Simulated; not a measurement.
# C4H12F2N2Si: one molecule under many settings

How do the results and run time of C4H12F2N2Si respond when the settings are drawn wide?

Computed with an electronic-structure code, Gaussian basis. Level: the settings change from run to run.

## (1) The geometry

The structure was relaxed beforehand with PBE0-D4 in a triple-zeta def2 set.

SMILES `CN(C)[Si](F)(F)N(C)C`, 21 atoms, charge 0, spin multiplicity 1.

Atoms are counted from 1 here; the program's logs count them from 0.

Bond lengths: C1–N2 1.445 Å, C1–H10 1.098 Å, C1–H11 1.098 Å, C1–H12 1.091 Å, N2–C3 1.445 Å, N2–Si4 1.689 Å, C3–H13 1.098 Å, C3–H14 1.089 Å, C3–H15 1.097 Å, Si4–F5 1.594 Å, Si4–F6 1.594 Å, Si4–N7 1.689 Å, N7–C8 1.445 Å, N7–C9 1.445 Å, C8–H16 1.097 Å, C8–H17 1.089 Å, C8–H18 1.098 Å, C9–H19 1.098 Å and more. Angles: N2–C1–H10 111.7°, N2–C1–H11 110.8°, N2–C1–H12 110.5°, H10–C1–H11 107.7°, H10–C1–H12 108.1°, H11–C1–H12 108.0°, C1–N2–C3 113.5°, C1–N2–Si4 121.5°, C3–N2–Si4 124.1°, N2–C3–H13 111.6°, N2–C3–H14 110.7°, N2–C3–H15 110.5°, H13–C3–H14 108.3°, H13–C3–H15 107.6°, H14–C3–H15 108.1°, N2–Si4–F5 115.3°, N2–Si4–F6 105.7°, N2–Si4–N7 111.3° and more.

Coordinates:

```xyz
21

C    -1.6923   -1.0981    0.2888
N    -1.2496    0.2421    0.5979
C    -2.3284    1.1416    0.9390
Si    0.3863    0.6044    0.8077
F     1.0218    0.1177    2.1867
F     0.4673    2.1941    0.8994
N     1.3303   -0.0990   -0.4030
C     2.6757   -0.5867   -0.1999
C     0.9438   -0.0358   -1.7938
H    -2.2081   -1.5614    1.1401
H    -2.3888   -1.0922   -0.5594
H    -0.8431   -1.7300    0.0233
H    -2.8775    0.7965    1.8251
H    -1.9456    2.1410    1.1419
H    -3.0453    1.2135    0.1114
H     2.7869   -1.5944   -0.6198
H     2.9101   -0.6361    0.8628
H     3.4178    0.0598   -0.6867
H     1.0022   -1.0278   -2.2596
H    -0.0827    0.3220   -1.8899
H     1.5943    0.6393   -2.3653
```

## (2) B3LYP/cc-pVDZ

Options: coordinates scaled by 1.25, density fitting with def2-universal-jkfit, D3(BJ) with three-body dispersion.

The input, in.yaml:

```yaml
crystal:
  periodic: [false, false, false]
  atoms:
    - {symbol: C, position_ang: [-2.115335, -1.372669, 0.360962]}
    - {symbol: N, position_ang: [-1.562034, 0.302577, 0.747422]}
    - {symbol: C, position_ang: [-2.910460, 1.426989, 1.173721]}
    - {symbol: Si, position_ang: [0.482929, 0.755437, 1.009682]}
    - {symbol: F, position_ang: [1.277201, 0.147132, 2.733410]}
    - {symbol: F, position_ang: [0.584132, 2.742588, 1.124258]}
    - {symbol: N, position_ang: [1.662868, -0.123756, -0.503779]}
    - {symbol: C, position_ang: [3.344585, -0.733431, -0.249833]}
    - {symbol: C, position_ang: [1.179764, -0.044702, -2.242265]}
    - {symbol: H, position_ang: [-2.760123, -1.951794, 1.425175]}
    - {symbol: H, position_ang: [-2.985999, -1.365235, -0.699255]}
    - {symbol: H, position_ang: [-1.053852, -2.162502, 0.029104]}
    - {symbol: H, position_ang: [-3.596824, 0.995667, 2.281365]}
    - {symbol: H, position_ang: [-2.432010, 2.676290, 1.427424]}
    - {symbol: H, position_ang: [-3.806574, 1.516871, 0.139233]}
    - {symbol: H, position_ang: [3.483580, -1.992945, -0.774755]}
    - {symbol: H, position_ang: [3.637642, -0.795087, 1.078462]}
    - {symbol: H, position_ang: [4.272268, 0.074744, -0.858343]}
    - {symbol: H, position_ang: [1.252748, -1.284813, -2.824449]}
    - {symbol: H, position_ang: [-0.103319, 0.402482, -2.362381]}
    - {symbol: H, position_ang: [1.992936, 0.799155, -2.956660]}
basis:
  gaussian: {orbitals: cc-pVDZ, fitting: {mean_field: def2-universal-jkfit}}
hamiltonian: {xc: {name: B3LYP}, dispersion: d3bjatm}
```

Command:

```sh
$ dft run in.yaml --threads 5 --pin off --events-out ev --progress --plain --max-ram 66560MiB --backend cpu
```

The program printed:

```text
Functional definition: B3LYP
  name "B3LYP"
  cite "Stephens, Devlin, Chabalowski & Frisch, J. Phys. Chem. 98, 11623 (1994) doi:10.1021/j100096a001"
  cite "Becke, Phys. Rev. A 38, 3098 (1988) doi:10.1103/PhysRevA.38.3098"
  cite "Lee, Yang & Parr, Phys. Rev. B 37, 785 (1988) doi:10.1103/PhysRevB.37.785"
  cite "Vosko, Wilk & Nusair, Can. J. Phys. 58, 1200 (1980) doi:10.1139/p80-159"
  parameter a0 = 0.2
  parameter ax = 0.72
  parameter ac = 0.81
  exchange = (1 - a0 - ax)*slater_x + ax*b88_x + a0*exact_x
  correlation = (1 - ac)*vwn_rpa_c + ac*lyp_c
952 factors; integrals over basis functions are off by at most 3.8e-1 eV
mean field evaluation 1: about -20610.2029 eV, gradient 7.1e1 eV
mean field evaluation 2: about -20572.3478 eV, gradient 1.4e2 eV
mean field evaluation 4: about -20621.1408 eV, gradient 1.2e1 eV
mean field evaluation 8: about -20621.4414 eV, gradient 3.4e-1 eV
mean field evaluation 16: about -20621.4417 eV, gradient 8.2e-5 eV
mean field -20621.44169959 eV, -757.8240047446 hartree, gradient 4.6e-5 eV, S^2 0.000000; 0 other end points of the search recorded, 0 dependent functions left out
reference -20621.44204509 eV, -757.8240174417 hartree; 41, 41 occupied and 149, 149 virtual orbitals, 952 factors
Total energy: -20622.22094364 eV, -757.8526414355 hartree
```

It took 5.5 s on 5 threads of AMD EPYC 7R13, shared host; peak memory 0.47 GiB.

## (3) HSE06/aug-cc-pVTZ

This run has multiplicity 3, finite nuclei.

The input, in.yaml:

```yaml
crystal:
  periodic: [false, false, false]
  atoms:
    - {symbol: C, position_ang: [-1.692268, -1.098136, 0.288769]}
    - {symbol: N, position_ang: [-1.249627, 0.242062, 0.597938]}
    - {symbol: C, position_ang: [-2.328368, 1.141591, 0.938977]}
    - {symbol: Si, position_ang: [0.386343, 0.604350, 0.807746]}
    - {symbol: F, position_ang: [1.021761, 0.117706, 2.186728]}
    - {symbol: F, position_ang: [0.467306, 2.194070, 0.899406]}
    - {symbol: N, position_ang: [1.330294, -0.099005, -0.403023]}
    - {symbol: C, position_ang: [2.675668, -0.586745, -0.199866]}
    - {symbol: C, position_ang: [0.943811, -0.035762, -1.793812]}
    - {symbol: H, position_ang: [-2.208099, -1.561435, 1.140140]}
    - {symbol: H, position_ang: [-2.388799, -1.092188, -0.559404]}
    - {symbol: H, position_ang: [-0.843081, -1.730002, 0.023283]}
    - {symbol: H, position_ang: [-2.877459, 0.796534, 1.825092]}
    - {symbol: H, position_ang: [-1.945608, 2.141032, 1.141939]}
    - {symbol: H, position_ang: [-3.045259, 1.213497, 0.111386]}
    - {symbol: H, position_ang: [2.786864, -1.594356, -0.619804]}
    - {symbol: H, position_ang: [2.910114, -0.636070, 0.862770]}
    - {symbol: H, position_ang: [3.417814, 0.059796, -0.686674]}
    - {symbol: H, position_ang: [1.002198, -1.027850, -2.259559]}
    - {symbol: H, position_ang: [-0.082655, 0.321985, -1.889905]}
    - {symbol: H, position_ang: [1.594349, 0.639324, -2.365328]}
basis:
  gaussian: {orbitals: aug-cc-pVTZ, nuclear_model: gaussian}
magnetization: {spin_polarized: true, initial_magnetization: 2}
hamiltonian: {xc: {name: HSE06}}
output: {forces: true}
```

Command:

```sh
$ dft run in.yaml --threads 5 --pin off --events-out ev --progress --plain --max-ram 66560MiB --backend cuda --devices 0, --max-vram 37GiB
```

The program printed:

```text
Functional definition: HSE06
  name "HSE06"
  cite "Heyd, Scuseria & Ernzerhof, J. Chem. Phys. 118, 8207 (2003) doi:10.1063/1.1564060"
  cite "Krukau, Vydrov, Izmaylov & Scuseria, J. Chem. Phys. 125, 224106 (2006) doi:10.1063/1.2404663"
  cite "Heyd & Scuseria, J. Chem. Phys. 120, 7274 (2004) doi:10.1063/1.1668634"
  cite "Ernzerhof & Perdew, J. Chem. Phys. 109, 3313 (1998) doi:10.1063/1.476928"
  cite "Perdew, Burke & Ernzerhof, Phys. Rev. Lett. 77, 3865 (1996) doi:10.1103/PhysRevLett.77.3865"
  parent pbe
  parameter a = 0.25
  parameter omega = 0.11/bohr
  # The whole range is PBE's own exchange, as in plane waves. The composition of these papers is wPBEh.
  exchange = pbe_x - a*pbe_x_sr(omega) + a*exact_x_sr(omega)
  correlation = pbe_c
2742 factors; their error is unknown
234 factors; integrals over basis functions are off by at most 8.5e-7 eV
mean field evaluation 1: about -20600.9576 eV, gradient 6.8e1 eV
mean field evaluation 2: about -20582.1511 eV, gradient 9.2e1 eV
mean field evaluation 4: about -20619.7592 eV, gradient 1.9e1 eV
mean field evaluation 8: about -20621.6777 eV, gradient 2.2e-1 eV
mean field evaluation 16: about -20621.6813 eV, gradient 8.9e-2 eV
mean field evaluation 32: about -20621.7302 eV, gradient 6.9e-4 eV
mean field evaluation 64: about -20621.7152 eV, gradient 5.9e-1 eV
mean field evaluation 96: about -20621.6800 eV, gradient 3.0e-1 eV
mean field evaluation 128: about -20621.6932 eV, gradient 4.8e-1 eV
mean field -20621.73019179 eV, -757.8346066376 hartree, gradient 3.8e-6 eV, S^2 2.006153; 10 other end points of the search recorded, 0 dependent functions left out
the calculation of the forces begins
reference -20621.73027005 eV, -757.8346095137 hartree; 42, 40 occupied and 652, 654 virtual orbitals, 2742 factors
Total energy: -20621.73027005 eV, -757.8346095137 hartree
Atom 0 at    -1.692268    -1.098136     0.288769 Å, force     0.736883    -0.309661    -0.505546 eV/Å
Atom 1 at    -1.249627     0.242062     0.597938 Å, force    -3.718930    -0.975503    -0.001410 eV/Å
Atom 2 at    -2.328368     1.141591     0.938977 Å, force     0.473722     0.817784     0.105515 eV/Å
Atom 3 at     0.386343     0.604350     0.807746 Å, force     3.765844     0.911880     0.578950 eV/Å
Atom 4 at     1.021761     0.117706     2.186728 Å, force    -0.536481    -0.033929    -0.112025 eV/Å
Atom 5 at     0.467306     2.194070     0.899406 Å, force    -0.312654    -0.198234    -0.091450 eV/Å
Atom 6 at     1.330294    -0.099005    -0.403023 Å, force    -0.184796    -0.183948    -0.246167 eV/Å
Atom 7 at     2.675668    -0.586745    -0.199866 Å, force     0.244382     0.069017     0.229713 eV/Å
Atom 8 at     0.943811    -0.035762    -1.793812 Å, force    -0.070262    -0.176032    -0.145015 eV/Å
Atom 9 at    -2.208099    -1.561435     1.140140 Å, force    -0.085393     0.243205     0.262207 eV/Å
Atom 10 at    -2.388799    -1.092188    -0.559404 Å, force    -0.216626     0.300288    -0.005533 eV/Å
Atom 11 at    -0.843081    -1.730002     0.023283 Å, force     0.104848     0.019876     0.075447 eV/Å
Atom 12 at    -2.877459     0.796534     1.825092 Å, force     0.035097    -0.375846     0.053547 eV/Å
Atom 13 at    -1.945608     2.141032     1.141939 Å, force     0.110896    -0.013544    -0.003033 eV/Å
Atom 14 at    -3.045259     1.213497     0.111386 Å, force     0.010162    -0.297361    -0.197601 eV/Å
Atom 15 at     2.786864    -1.594356    -0.619804 Å, force    -0.107365     0.055028    -0.004472 eV/Å
Atom 16 at     2.910114    -0.636070     0.862770 Å, force     0.003278    -0.016971     0.004875 eV/Å
Atom 17 at     3.417814     0.059796    -0.686674 Å, force    -0.099071    -0.008204    -0.005240 eV/Å
Atom 18 at     1.002198    -1.027850    -2.259559 Å, force     0.025800     0.029132     0.055648 eV/Å
Atom 19 at    -0.082655     0.321985    -1.889905 Å, force    -0.122292     0.089771    -0.131991 eV/Å
Atom 20 at     1.594349     0.639324    -2.365328 Å, force    -0.057042     0.053252     0.083583 eV/Å
Dipole moment:     0.631791    -0.103146    -0.154464 e Å
```

It took 77 s on 1 × H100 (card shared with other runs) with 5 threads of AMD EPYC 7R13, shared host; peak host memory 1.9 GiB.

Largest force 3.918 eV/Å, dipole 3.16 D, ⟨S²⟩ 2.006.

## (4) RPBE/aug-cc-pVTZ

This run has charge -1, multiplicity 2, high accuracy.

in.yaml: that of step 3 with these lines changed.

```diff
@@ -25,5 +25,7 @@
 basis:
-  gaussian: {orbitals: aug-cc-pVTZ, nuclear_model: gaussian}
-magnetization: {spin_polarized: true, initial_magnetization: 2}
-hamiltonian: {xc: {name: HSE06}}
+  gaussian: {orbitals: aug-cc-pVTZ}
+total_charge: -1
+magnetization: {spin_polarized: true, initial_magnetization: 1}
+hamiltonian: {xc: {name: RPBE}}
+accuracy: high
 output: {forces: true}
```

The command is unchanged.

The program printed, shortened:

```text
Functional definition: RPBE
  name "RPBE"
  cite "Hammer, Hansen & Nørskov, Phys. Rev. B 59, 7413 (1999) doi:10.1103/PhysRevB.59.7413"
  cite "Perdew, Burke & Ernzerhof, Phys. Rev. Lett. 77, 3865 (1996) doi:10.1103/PhysRevLett.77.3865"
[...]
10459 factors; integrals over basis functions are off by at most 2.0e-8 eV
[...]
mean field -20643.39740612 eV, -758.6308620775 hartree, gradient 9.6e-8 eV, S^2 0.750116; 10 other end points of the search recorded, 0 dependent functions left out
[...]
reference -20643.39740965 eV, -758.6308622071 hartree; 42, 41 occupied and 652, 653 virtual orbitals, 10459 factors
Total energy: -20643.39740965 eV, -758.6308622071 hartree
Atom 0 at    -1.692268    -1.098136     0.288769 Å, force    -0.084626    -0.328188    -0.087426 eV/Å
Atom 1 at    -1.249627     0.242062     0.597938 Å, force    -0.142332     0.048244    -0.045165 eV/Å
[...]
Atom 11 at    -0.843081    -1.730002     0.023283 Å, force     0.175653    -0.194566    -0.071533 eV/Å
Atom 12 at    -2.877459     0.796534     1.825092 Å, force    -0.201969    -0.080773     0.262386 eV/Å
Atom 13 at    -1.945608     2.141032     1.141939 Å, force     0.052357     0.274278     0.059703 eV/Å
Atom 14 at    -3.045259     1.213497     0.111386 Å, force    -0.232353     0.041779    -0.199958 eV/Å
Atom 15 at     2.786864    -1.594356    -0.619804 Å, force     0.080254    -0.276538    -0.113107 eV/Å
Atom 16 at     2.910114    -0.636070     0.862770 Å, force     0.105233    -0.031393     0.263662 eV/Å
Atom 17 at     3.417814     0.059796    -0.686674 Å, force     0.257410     0.167490    -0.147659 eV/Å
Atom 18 at     1.002198    -1.027850    -2.259559 Å, force     0.006680    -0.240246    -0.167733 eV/Å
Atom 19 at    -0.082655     0.321985    -1.889905 Å, force    -0.247019     0.083967    -0.074988 eV/Å
Atom 20 at     1.594349     0.639324    -2.365328 Å, force     0.179205     0.186796    -0.207030 eV/Å
Dipole moment:     0.424287     0.652440     0.870092 e Å
```

Run time: 5.7 min. Hardware: 1 × H100 (card shared with other runs) with 5 threads of AMD EPYC 7R13, shared host; peak host memory 19 GiB.

Largest force 1.435 eV/Å, ⟨S²⟩ 0.750.

## (5) PBE0-DH/aug-cc-pVDZ

This run has unrestricted orbitals, a grid of angular degree 23, the search for lower states set to light.

in.yaml: that of step 4 with these lines changed.

```diff
@@ -25,7 +25,5 @@
 basis:
-  gaussian: {orbitals: aug-cc-pVTZ}
-total_charge: -1
-magnetization: {spin_polarized: true, initial_magnetization: 1}
-hamiltonian: {xc: {name: RPBE}}
-accuracy: high
-output: {forces: true}
+  gaussian: {orbitals: aug-cc-pVDZ, final_grid: {core_spheres: 8, valence_spheres: 7, degree: 23}}
+magnetization: {spin_polarized: true, initial_magnetization: 0}
+hamiltonian: {xc: {name: PBE0-DH}}
+scf: {lower_state_search: light}
```

Launched as before.

The program printed, shortened:

```text
Functional definition: PBE0-DH
  name "PBE0-DH"
  cite "Brémond & Adamo, J. Chem. Phys. 135, 024106 (2011) doi:10.1063/1.3604569"
  cite "Perdew, Burke & Ernzerhof, Phys. Rev. Lett. 77, 3865 (1996) doi:10.1103/PhysRevLett.77.3865"
[...]
3114 factors; integrals over basis functions are off by at most 7.3e-4 eV
[...]
mean field -20616.64051356 eV, -757.6475644126 hartree, gradient 3.9e-6 eV, S^2 0.000000; 0 other end points of the search recorded, 0 dependent functions left out
13 core orbitals not correlated: weight in the atoms' cores, before any rotation towards them, 1.000 or more for the frozen orbitals, at most 0.000 for the correlated occupied ones
reference -20616.64057223 eV, -757.6475665687 hartree; 28, 28 occupied and 278, 278 virtual orbitals, 3114 factors
second order -48.75378610 eV of doubles, -0.00000000 eV of singles
Total energy: -20622.73479550 eV, -757.8715251428 hartree
```

It took 13 s on 1 × H100 (card shared with other runs) with 5 threads of AMD EPYC 7R13, shared host; peak host memory 2 GiB.

⟨S²⟩ 0.000.

## (6) wB97X/aug-cc-pVTZ

This run has high accuracy, the search for lower states set to full.

in.yaml: that of step 5 with these lines changed.

```diff
@@ -25,5 +25,6 @@
 basis:
-  gaussian: {orbitals: aug-cc-pVDZ, final_grid: {core_spheres: 8, valence_spheres: 7, degree: 23}}
-magnetization: {spin_polarized: true, initial_magnetization: 0}
-hamiltonian: {xc: {name: PBE0-DH}}
-scf: {lower_state_search: light}
+  gaussian: {orbitals: aug-cc-pVTZ}
+hamiltonian: {xc: {name: wB97X}}
+accuracy: high
+scf: {lower_state_search: full}
+output: {forces: true}
```

Launched as before.

The program printed, shortened:

```text
Functional definition: wB97X
  name "wB97X"
  cite "Chai & Head-Gordon, J. Chem. Phys. 128, 084106 (2008) doi:10.1063/1.2834918"
  cite "Becke, J. Chem. Phys. 107, 8554 (1997) doi:10.1063/1.475007"
[...]
  # The coefficients of nought are those of the uniform gas.
[...]
      + exact_x_lr(omega)
[...]
      + integral(e_c_pw_opposite_spin*poly(b97_u_opposite, 1, cos1, cos2, cos3, cos4))
10459 factors; integrals over basis functions are off by at most 2.0e-8 eV
1161 factors; integrals over basis functions are off by at most 2.2e-9 eV
[...]
mean field -20642.38416418 eV, -758.5936261230 hartree, gradient 2.6e-8 eV, S^2 0.000000; 0 other end points of the search recorded, 0 dependent functions left out
[...]
reference -20642.38415605 eV, -758.5936258244 hartree; 41, 41 occupied and 653, 653 virtual orbitals, 10459 factors
Total energy: -20642.38415605 eV, -758.5936258244 hartree
[...]
Atom 11 at    -0.843081    -1.730002     0.023283 Å, force    -0.045576     0.011854     0.005861 eV/Å
Atom 12 at    -2.877459     0.796534     1.825092 Å, force     0.037068     0.015474    -0.052988 eV/Å
Atom 13 at    -1.945608     2.141032     1.141939 Å, force    -0.024225    -0.039315    -0.008061 eV/Å
Atom 14 at    -3.045259     1.213497     0.111386 Å, force     0.046111    -0.005592     0.048257 eV/Å
Atom 15 at     2.786864    -1.594356    -0.619804 Å, force    -0.010377     0.060996     0.025737 eV/Å
Atom 16 at     2.910114    -0.636070     0.862770 Å, force    -0.002585    -0.001786    -0.046681 eV/Å
Atom 17 at     3.417814     0.059796    -0.686674 Å, force    -0.049687    -0.035070     0.027090 eV/Å
Atom 18 at     1.002198    -1.027850    -2.259559 Å, force    -0.001304     0.053256     0.030728 eV/Å
Atom 19 at    -0.082655     0.321985    -1.889905 Å, force     0.041651    -0.017966    -0.014190 eV/Å
Atom 20 at     1.594349     0.639324    -2.365328 Å, force    -0.036531    -0.041725     0.038911 eV/Å
Dipole moment:    -0.192563    -0.296378    -0.395439 e Å
```

Wall time 48 s (1 × H100 (card shared with other runs) with 5 threads of AMD EPYC 7R13, shared host); peak host memory 3.3 GiB.

Largest force 0.430 eV/Å, dipole 2.55 D.

## (7) RPA/cc-pVTZ-DK

Set apart from the defaults: unrestricted orbitals, atoms shaken by 0.08 Å.

The input, in.yaml:

```yaml
crystal:
  periodic: [false, false, false]
  atoms:
    - {symbol: C, position_ang: [-1.663207, -1.077926, 0.203063]}
    - {symbol: N, position_ang: [-1.341202, 0.285805, 0.551831]}
    - {symbol: C, position_ang: [-2.410338, 1.250763, 0.933035]}
    - {symbol: Si, position_ang: [0.341683, 0.678332, 0.785376]}
    - {symbol: F, position_ang: [1.008743, 0.092548, 2.219774]}
    - {symbol: F, position_ang: [0.442773, 2.165538, 0.856801]}
    - {symbol: N, position_ang: [1.453703, -0.110334, -0.423126]}
    - {symbol: C, position_ang: [2.787464, -0.586155, -0.343825]}
    - {symbol: C, position_ang: [0.914198, 0.027611, -1.726037]}
    - {symbol: H, position_ang: [-2.161515, -1.569752, 1.084224]}
    - {symbol: H, position_ang: [-2.234680, -1.167144, -0.496964]}
    - {symbol: H, position_ang: [-0.855597, -1.733816, 0.166603]}
    - {symbol: H, position_ang: [-2.892317, 0.746574, 1.826363]}
    - {symbol: H, position_ang: [-1.954490, 2.227211, 1.248902]}
    - {symbol: H, position_ang: [-2.921354, 1.285723, 0.095693]}
    - {symbol: H, position_ang: [2.724378, -1.614260, -0.714223]}
    - {symbol: H, position_ang: [2.984449, -0.545484, 0.868693]}
    - {symbol: H, position_ang: [3.389462, -0.025167, -0.717255]}
    - {symbol: H, position_ang: [0.979832, -1.042301, -2.246709]}
    - {symbol: H, position_ang: [-0.047653, 0.340333, -1.863081]}
    - {symbol: H, position_ang: [1.500884, 0.546451, -2.374983]}
basis:
  gaussian: {orbitals: cc-pVTZ-DK}
magnetization: {spin_polarized: true, initial_magnetization: 0}
hamiltonian: {xc: {name: HF}}
correlation: {method: rpa}
```

Same command.

The program printed:

```text
Functional definition: HF
  name "HF"
  cite "Fock, Z. Phys. 61, 126 (1930) doi:10.1007/BF01340294"
  parent pbe
  exchange = exact_x
  correlation = 0
2526 factors; integrals over basis functions are off by at most 1.1e-3 eV
mean field evaluation 1: about -20573.2588 eV, gradient 3.8e1 eV
mean field evaluation 2: about -20573.2834 eV, gradient 3.8e1 eV
mean field evaluation 4: about -20579.3655 eV, gradient 3.9e0 eV
mean field evaluation 8: about -20579.4471 eV, gradient 3.3e-4 eV
mean field -20579.44713711 eV, -756.2807330385 hartree, gradient 2.5e-6 eV, S^2 0.000000; 0 other end points of the search recorded, 0 dependent functions left out
13 core orbitals not correlated: weight in the atoms' cores, before any rotation towards them, 1.000 or more for the frozen orbitals, at most 0.000 for the correlated occupied ones
reference -20579.44713711 eV, -756.2807330385 hartree; 28, 28 occupied and 401, 401 virtual orbitals, 2526 factors
Total energy: -20636.07067678 eV, -758.3616097406 hartree
Relativity: scalar
```

Wall time 15 s (1 × H100 (card shared with other runs) with 5 threads of AMD EPYC 7R13, shared host); peak host memory 2.1 GiB.

⟨S²⟩ 0.000.

(Part 1 of 2 ends here.)
